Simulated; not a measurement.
# MgF2: short molecular dynamics

Aim: for MgF2, run short molecular dynamics at set temperatures.

Computed with an electronic-structure code (DFT PBE, scalar-relativistic, plane waves, PAW, unless a step's input says otherwise).

**1. Starting point**

The structure is orthorhombic, space group Pnnm (No. 58). Conventional cell: a = 4.644 Å, b = 4.735 Å, c = 3.092 Å, α = 90.00°, β = 90.00°, γ = 90.00°. Around Mg (site symmetry 2/m) lie 6 F at 2.02 to 2.03 Å. Around F (site symmetry m) lie 3 Mg at 2.02 to 2.03 Å.

Coordinates:

```cif
data_structure
_symmetry_space_group_name_H-M 'P 1'
_symmetry_Int_Tables_number 1
_cell_length_a 4.6440
_cell_length_b 4.7350
_cell_length_c 3.0923
_cell_angle_alpha 90.000
_cell_angle_beta 90.000
_cell_angle_gamma 90.000
_cell_volume 68.00
loop_
_atom_site_label
_atom_site_type_symbol
_atom_site_fract_x
_atom_site_fract_y
_atom_site_fract_z
_atom_site_occupancy
Mg1 Mg 0.50000 0.50000 0.50000 1
Mg2 Mg 0.00000 0.00000 0.00000 1
F1 F 0.78583 0.17982 0.50000 1
F2 F 0.21417 0.82018 0.50000 1
F3 F 0.28583 0.32018 0.00000 1
F4 F 0.71417 0.67982 0.00000 1
```

The structure comes from the Materials Project (structure only).

**2. Quick check of gap, pressure and forces**

Input file input.yaml:

```yaml
crystal:
  lattice:
    - [4.643975, 0.0, 0.0]
    - [0.0, 4.734953, 0.0]
    - [0.0, 0.0, 3.09233]
  atoms:
    - { symbol: Mg, position: [0.5, 0.5, 0.5] }
    - { symbol: Mg, position: [0.0, 0.0, 0.0] }
    - { symbol: F, position: [0.785832, 0.179816, 0.5] }
    - { symbol: F, position: [0.214168, 0.820184, 0.5] }
    - { symbol: F, position: [0.285832, 0.320184, 0.0] }
    - { symbol: F, position: [0.714168, 0.679816, 0.0] }
basis:
  ecutwfc: 420
kpoints:
  mp_grid: { grid: [4, 4, 6] }
hamiltonian:
  xc: pbe
scf:
  occupations: { method: gaussian, width: 0.1 }
output:
  forces: true
  stress: true
  eigenvalues: true
```

The run is started by

```
> dft run input.yaml --threads 4 --pin off --max-ram 5120MiB --backend cpu --events-out ev --progress --plain --runs-dir out
```

What it wrote, shortened:

```text
[...]
SCF converged after 6 iterations
Free energy (F): -7091.095559 eV
[...]
E sigma→0 (E₀):  -7091.095559 eV
Fermi energy:    5.453253 eV
[...]
--- Forces (eV/Å), atoms counted from 1 ---
  atom   1  Mg    -0.00000000     0.00000000     0.00000000
  atom   2  Mg    -0.00000000    -0.00000000     0.00000000
  atom   3  F      0.07209596     0.02309804     0.00000000
  atom   4  F     -0.07209596    -0.02309804     0.00000000
  atom   5  F      0.07209596    -0.02309804     0.00000000
  atom   6  F     -0.07209596     0.02309804     0.00000000
[...]
--- Stress (GPa, compression-positive) ---
        0.053453       0.000000       0.000000
        0.000000      -0.035933       0.000000
        0.000000       0.000000      -0.124743
  P = ⅓ Tr σ = -0.0357 GPa (-0.357 kbar)
--- Band table (eV; the first three rows and the last of 36) ---
[...]
```

Wall time 1.8 s (4 threads of Arm Neoverse N1, shared host); peak memory 0.42 GiB.

No relaxation comes first: the listed cell is the starting point.

**3. The perfect supercell on the trajectory's mesh**

Input file input.yaml:

```yaml
crystal:
  lattice:
    - [4.643975, 0.0, -3.09233]
    - [0.0, 4.734953, -3.09233]
    - [4.643975, 4.734953, 3.09233]
  atoms:
    - { symbol: Mg, position: [0.0, 0.0, 0.5] }
    - { symbol: Mg, position: [0.6666666667, 0.6666666667, 0.8333333333] }
    - { symbol: Mg, position: [0.3333333333, 0.3333333333, 0.1666666667] }
    - { symbol: Mg, position: [0.0, 0.0, 0.0] }
    - { symbol: Mg, position: [0.6666666667, 0.6666666667, 0.3333333333] }
    - { symbol: Mg, position: [0.3333333333, 0.3333333333, 0.6666666667] }
    - { symbol: F, position: [0.2972826667, 0.6912666667, 0.4885493333] }
    - { symbol: F, position: [0.9639493333, 0.3579333333, 0.8218826667] }
    - { symbol: F, position: [0.630616, 0.0246, 0.155216] }
    - { symbol: F, position: [0.7027173333, 0.3087333333, 0.5114506667] }
    - { symbol: F, position: [0.369384, 0.9754, 0.844784] }
    - { symbol: F, position: [0.0360506667, 0.6420666667, 0.1781173333] }
    - { symbol: F, position: [0.0838266667, 0.1181786667, 0.2020053333] }
    - { symbol: F, position: [0.7504933333, 0.7848453333, 0.5353386667] }
    - { symbol: F, position: [0.41716, 0.451512, 0.868672] }
    - { symbol: F, position: [0.2495066667, 0.2151546667, 0.4646613333] }
    - { symbol: F, position: [0.9161733333, 0.8818213333, 0.7979946667] }
    - { symbol: F, position: [0.58284, 0.548488, 0.131328] }
  symmetry: { detect: false }
basis:
  ecutwfc: 420
kpoints:
  mp_grid: { grid: [2, 2, 2], shift: [0.5, 0.5, 0.5] }
hamiltonian:
  xc: pbe
scf:
  occupations: { method: gaussian, width: 0.1 }
output:
  forces: true
  stress: true
  eigenvalues: true
```

The run is started by

```
> dft run input.yaml --threads 4 --pin off --max-ram 5120MiB --backend cpu --events-out ev --progress --plain --runs-dir out
```

What it wrote, shortened:

```text
Warning: RAYON_NUM_THREADS=4 ignored (pool sized by the plan → 4); use --threads N
[...]
Pseudopotentials: kind: paw
Pseudopotential: Mg, paw, valence charge 10, recommended cutoff 420 eV (normal), Mg.paw
Pseudopotential: F, paw, valence charge 7, recommended cutoff 420 eV (normal), F.paw
Functional definition: PBE
[...]
Crystal: 18 atoms, lattice volume = 203.992 Å³
Basis set: ecut = 420 eV, 3981 PW (Γ), exchange–correlation on 80×80×100 points (8 copies of the dense FFT grid, shifted against one another)
Bands: 90, of which v1, the nominal top of the filled ones, is band 72 counted from 1 (71 counted from 0)
Symmetry: 1 space group operations
k-points: 4 of 8 (time reversal used)
[...]
SCF iter   1: F=—  HF=-21273.289794 eV  |F-HF|=—  |Δ(HF+E_count)|=         —  Δρ=6.62e-4  dr2=5.89e-4  ethr=1.77e-3  ⟨swp⟩=5.5  Hψ=1482  notcnv=0  defer=15
[...]
SCF iter   7: F=-21273.291678 eV  HF=-21273.291678 eV  |F-HF|=4.77e-9  |Δ(HF+E_count)|=   2.10e-8  Δρ=2.30e-6  dr2=6.76e-9  ethr=6.94e-11  ⟨swp⟩=4.0  Hψ=1020  notcnv=0
[...]
SCF converged after 7 iterations
Free energy (F): -21273.291678 eV
[...]
E sigma→0 (E₀):  -21273.291678 eV
Fermi energy:    5.807804 eV
[...]
--- Forces (eV/Å), atoms counted from 1 ---
  atom   1  Mg     0.00000064     0.00000040     0.00000071
  atom   2  Mg    -0.00001259    -0.00001452    -0.00001776
  atom   3  Mg     0.00001314     0.00001465     0.00001601
  atom   4  Mg     0.00000129     0.00000140     0.00000106
  atom   5  Mg    -0.00000201    -0.00000164    -0.00000307
  atom   6  Mg     0.00000126     0.00000001     0.00000428
  atom   7  F      0.07097790     0.02391826     0.00001526
  atom   8  F      0.07097839     0.02391821     0.00001466
[...]
--- Stress (GPa, compression-positive) ---
        0.046473      -0.002570       0.007842
       -0.002570      -0.047146       0.014376
        0.007842       0.014375      -0.122562
  P = ⅓ Tr σ = -0.0411 GPa (-0.411 kbar)
--- Band table (eV) ---
[...]
```

Wall time 3.7 s (4 threads of Arm Neoverse N1, shared host); peak memory 0.63 GiB.

**4. Dynamics at 1200 K**

63 steps of 1 fs with no thermostat (constant energy), velocities drawn for 1200 K, at 1.04 times the reference volume.

input.yaml: that of step 3 with these lines changed.

```diff
@@ -2,5 +2,5 @@
   lattice:
-    - [4.643975, 0.0, -3.09233]
-    - [0.0, 4.734953, -3.09233]
-    - [4.643975, 4.734953, 3.09233]
+    - [4.7050869424, 0.0, -3.1330232192]
+    - [0.0, 4.7972621586, -3.1330232192]
+    - [4.7050869424, 4.7972621586, 3.1330232192]
   atoms:
@@ -24,3 +24,2 @@
     - { symbol: F, position: [0.58284, 0.548488, 0.131328] }
-  symmetry: { detect: false }
 basis:
@@ -32,3 +31,5 @@
 scf:
-  occupations: { method: gaussian, width: 0.1 }
+  occupations: { method: fermi_dirac, width: 0.1034 }
+  lower_state_search: "off"
+  convergence: { dr2_threshold: 1.0e-07 }
 output:
@@ -36,2 +37,8 @@
   stress: true
-  eigenvalues: true
+md:
+  timestep: 1.0
+  n_steps: 63
+  ensemble: nve
+  temperature: 1200.0
+  initial_velocities: maxwell_boltzmann
+  seed: 54128
```

The run is started by

```
> dft run input.yaml --threads 4 --pin off --max-ram 5120MiB --backend cpu --events-out ev --progress --plain --runs-dir out
```

What it wrote, shortened:

```text
Warning: md: disabling space-group detection — thermal motion breaks the input geometry's symmetry, so no spatial operation reduces the k-mesh or symmetrises the density; time reversal is kept, so that k and −k are solved as one point where they differ and the mesh holds both, and exact [...]
Warning: output.stress: scf.convergence.dr2_threshold = 1e-7 eV (the SCF's general default) is looser than the 1.8e-9 eV advised for a printed stress (1e-10 eV for each atom of the cell: 18). What an SCF threshold leaves in a stress goes as its square root, and in the free energy as the [...]
Warning: RAYON_NUM_THREADS=4 ignored (pool sized by the plan → 4); use --threads N
[...]
[... 4 set-up lines as earlier in the session ...]
[...]
Crystal: 18 atoms, lattice volume = 212.151 Å³
Basis set: ecut = 420 eV, 4165 PW (Γ), exchange–correlation on 80×80×100 points (8 copies of the dense FFT grid, shifted against one another)
Bands: 90, of which v1, the nominal top of the filled ones, is band 72 counted from 1 (71 counted from 0)
[... 1 set-up line as earlier in the session ...]
k-points: 4 of 8 (time reversal used)
[...]
SCF iter   1: F=—  HF=-21273.198442 eV  |F-HF|=—  |Δ(HF+E_count)|=         —  Δρ=6.55e-4  dr2=6.16e-4  ethr=1.77e-3  ⟨swp⟩=5.0  Hψ=1442  notcnv=0  defer=22
[...]
md step     0: t =     0.00 fs  T =  1200.0 K  F+E_penalty+E_count = -21273.20032622 eV  E_kin = 2.636904 eV  conserved = -21270.56342225 eV  P_inst = -2.0405 GPa  (6 SCF iters)
[...]
md step     3: t =     3.00 fs  T =  1165.8 K  F+E_penalty+E_count = -21273.12505668 eV  E_kin = 2.561758 eV  conserved = -21270.56329881 eV  P_inst = -1.9150 GPa  (6 SCF iters)
[...]
md step     6: t =     6.00 fs  T =  1065.9 K  F+E_penalty+E_count = -21272.90516888 eV  E_kin = 2.342124 eV  conserved = -21270.56304453 eV  P_inst = -1.6065 GPa  (3 SCF iters)
[...]
md step     9: t =     9.00 fs  T =   916.4 K  F+E_penalty+E_count = -21272.57641190 eV  E_kin = 2.013727 eV  conserved = -21270.56268512 eV  P_inst = -1.1671 GPa  (3 SCF iters)
[...]
md step    11: t =    11.00 fs  T =   800.8 K  F+E_penalty+E_count = -21272.32205564 eV  E_kin = 1.759658 eV  conserved = -21270.56239731 eV  P_inst = -0.8374 GPa  (3 SCF iters)
md step    12: t =    12.00 fs  T =   741.2 K  F+E_penalty+E_count = -21272.19103447 eV  E_kin = 1.628785 eV  conserved = -21270.56224897 eV  P_inst = -0.6711 GPa  (2 SCF iters)
```

**5. More of the same log: dynamics (nve) at 1200 K, volume x 1.04**

Output, continued, shortened:

```text
md step    13: t =    13.00 fs  T =   681.9 K  F+E_penalty+E_count = -21272.06060509 eV  E_kin = 1.498501 eV  conserved = -21270.56210392 eV  P_inst = -0.5080 GPa  (3 SCF iters)
[...]
md step    25: t =    25.00 fs  T =   287.6 K  F+E_penalty+E_count = -21271.19353901 eV  E_kin = 0.631921 eV  conserved = -21270.56161818 eV  P_inst = 0.3429 GPa  (2 SCF iters)
[...]
md step    37: t =    37.00 fs  T =   449.7 K  F+E_penalty+E_count = -21271.55063925 eV  E_kin = 0.988184 eV  conserved = -21270.56245533 eV  P_inst = -0.4473 GPa  (2 SCF iters)
[...]
md step    49: t =    49.00 fs  T =   532.4 K  F+E_penalty+E_count = -21271.73199322 eV  E_kin = 1.169901 eV  conserved = -21270.56209174 eV  P_inst = -0.7413 GPa  (2 SCF iters)
[...]
Free energy (F): -21272.025489 eV
[...]
E sigma→0 (E₀):  -21272.025489 eV
Fermi energy:    5.381844 eV
[...]
--- Forces (eV/Å), atoms counted from 1 ---
  atom   1  Mg    -0.24128113    -0.77373650    -0.46981134
  atom   2  Mg    -0.33097500    -0.84487102     0.21786572
  atom   3  Mg     0.39506140     0.54249045     0.23784148
  atom   4  Mg    -0.01716699     0.12899835    -0.82409310
  atom   5  Mg     0.55101842    -0.63664971    -0.04732729
  atom   6  Mg    -0.17787799     0.04290376     0.44882567
  atom   7  F     -0.44967223     0.14901939    -0.36906025
  atom   8  F     -0.62435734     0.70897050     0.51150655
[...]
--- Stress (GPa, compression-positive) ---
       -1.624902      -0.144401      -0.034654
       -0.144400      -2.585608       0.746231
       -0.034654       0.746232      -1.444873
  P = ⅓ Tr σ = -1.8851 GPa (-18.851 kbar)
--- MD trajectory: 63 steps, t = 0.0 → 63.0 fs ---
  final state: T = 665.8 K   F+E_penalty+E_count = -21272.02548928 eV   E_kin = 1.463090 eV
  conserved energy: peak-to-peak 1.993e-3 eV (1.107e-4 eV/atom) over 63.0 fs
```

It took 2.2 min on 4 threads of Arm Neoverse N1, shared host; peak memory 0.7 GiB.

**6. Along the run**

One row in 3; energies are changes from the first frame, and the pressure holds the kinetic part:

```csv
time (fs),T (K),potential (meV/atom),conserved (meV/atom),pressure (GPa)
0.0,1200,0.0,0.00,-2.0
3.0,1166,4.2,0.01,-1.9
6.0,1066,16.4,0.02,-1.6
9.0,916,34.7,0.04,-1.2
12.0,741,56.1,0.07,-0.7
15.0,568,77.2,0.09,-0.2
18.0,425,94.7,0.11,0.2
21.0,330,106.3,0.11,0.3
24.0,290,111.2,0.10,0.4
27.0,297,110.3,0.09,0.2
30.0,336,105.5,0.07,0.0
33.0,388,99.2,0.06,-0.2
36.0,436,93.3,0.05,-0.4
39.0,472,88.9,0.05,-0.5
42.0,495,86.1,0.06,-0.6
45.0,511,84.2,0.07,-0.7
48.0,526,82.3,0.07,-0.7
51.0,548,79.7,0.07,-0.8
54.0,576,76.2,0.07,-0.9
57.0,610,72.1,0.07,-0.9
60.0,642,68.2,0.06,-1.0
63.0,666,65.3,0.06,-1.1
```

Positions and forces at chosen times:

```xyz
18
Lattice="4.705 0.000 -3.133 0.000 4.797 -3.133 4.705 4.797 3.133" Properties=species:S:1:pos:R:3:forces:R:3 pbc="T T T" time_fs=42.0 T_K=495
Mg    2.184    2.558    1.500    0.820   -0.673    0.810
Mg    7.176    7.147   -1.691   -0.590   -0.286    0.404
Mg    2.135    2.359   -1.626    0.620   -0.301   -0.199
Mg   -0.042    0.079    0.038   -0.009   -0.888   -0.288
Mg    4.500    4.985   -3.160    0.405   -0.353    0.633
Mg    4.787    4.603    0.099    0.348    0.886   -0.400
F     3.908    5.863   -1.444   -0.684   -0.693   -0.297
F     8.588    5.683   -1.605   -0.188   -0.051    0.043
F     3.589    0.939   -1.607    0.753    0.004    0.250
F     5.553    3.965   -1.701   -0.011   -0.075    0.050
F     5.725    8.557   -1.418   -0.074    0.415   -0.059
F     0.995    3.902   -1.509   -0.231    0.501   -0.036
F     1.505    1.317    0.030   -0.057    0.807    0.024
F     6.001    6.578   -3.215   -0.298   -0.906   -0.069
F     6.206    6.088    0.039   -0.141    0.090   -0.370
F     3.425    3.283    0.305   -0.479   -0.022   -1.464
F     8.054    8.110   -3.111   -0.055    0.550   -0.367
F     3.466    3.099   -3.384   -0.132    0.996    1.333
18
Lattice="4.705 0.000 -3.133 0.000 4.797 -3.133 4.705 4.797 3.133" Properties=species:S:1:pos:R:3:forces:R:3 pbc="T T T" time_fs=63.0 T_K=666
Mg    2.341    2.553    1.540   -0.241   -0.774   -0.470
Mg    7.135    7.196   -1.611   -0.331   -0.845    0.218
Mg    2.174    2.319   -1.647    0.395    0.542    0.238
Mg    0.029   -0.003    0.110   -0.017    0.129   -0.824
Mg    4.442    5.036   -3.077    0.551   -0.637   -0.047
Mg    4.827    4.666   -0.022   -0.178    0.043    0.449
F     3.802    5.791   -1.395   -0.450    0.149   -0.369
F     8.687    5.613   -1.658   -0.624    0.709    0.512
F     3.663    1.091   -1.636    1.036   -1.389    0.453
F     5.591    3.866   -1.622   -0.057    0.241   -0.498
F     5.740    8.576   -1.354   -0.238   -0.025   -0.343
F     1.068    3.940   -1.551   -0.956    0.046    0.045
F     1.501    1.367   -0.035    0.058    0.482    0.400
F     5.864    6.421   -3.193    0.740   -0.008    0.206
F     6.294    6.014   -0.033   -0.250    0.384   -0.421
F     3.348    3.368    0.018   -0.412   -0.550    0.012
F     7.870    8.130   -3.182    0.749    0.519    0.671
F     3.318    3.161   -3.147    0.226    0.983   -0.231
```

Pair distribution functions g(r) over the second half, up to half the cell's height:

```csv
r (Å),F-Mg,F-F
1.75,0.0,0.0
1.85,0.9,0.0
1.95,7.1,0.0
2.05,6.3,0.0
2.15,3.4,0.0
2.25,1.6,0.0
2.35,0.4,0.0
2.45,0.2,0.1
2.55,0.1,1.2
```

**7. Outcome**

| quantity | value |
| --- | --- |
| mean temperature, second half (1200 K run) | 529 K, spread 80 K |
| mean pressure, second half (1200 K run) | -0.7 GPa |
| mean potential energy above the perfect cell (1200 K run) | 87 meV/atom |
| mean square move, first to last frame (1200 K run) | F 0.05, Mg 0.04 Å² |
| largest change of the conserved energy (1200 K run) | 0.11 meV/atom |

Over the second half of the 1200 K run the temperature averages 529 K, with a standard deviation of 80 K; without a thermostat part of the starting kinetic energy has gone into potential energy. The conserved energy moves by 0.11 meV/atom, 0.1 % of the kinetic energy at the starting temperature, which is small. Among the stored frames no atom gets farther than 0.4 Å from its first place (drift of the whole removed), against a shortest distance of 2.04 Å, so within this short run the atoms stay near their sites. The trajectories are far too short for converged averages.
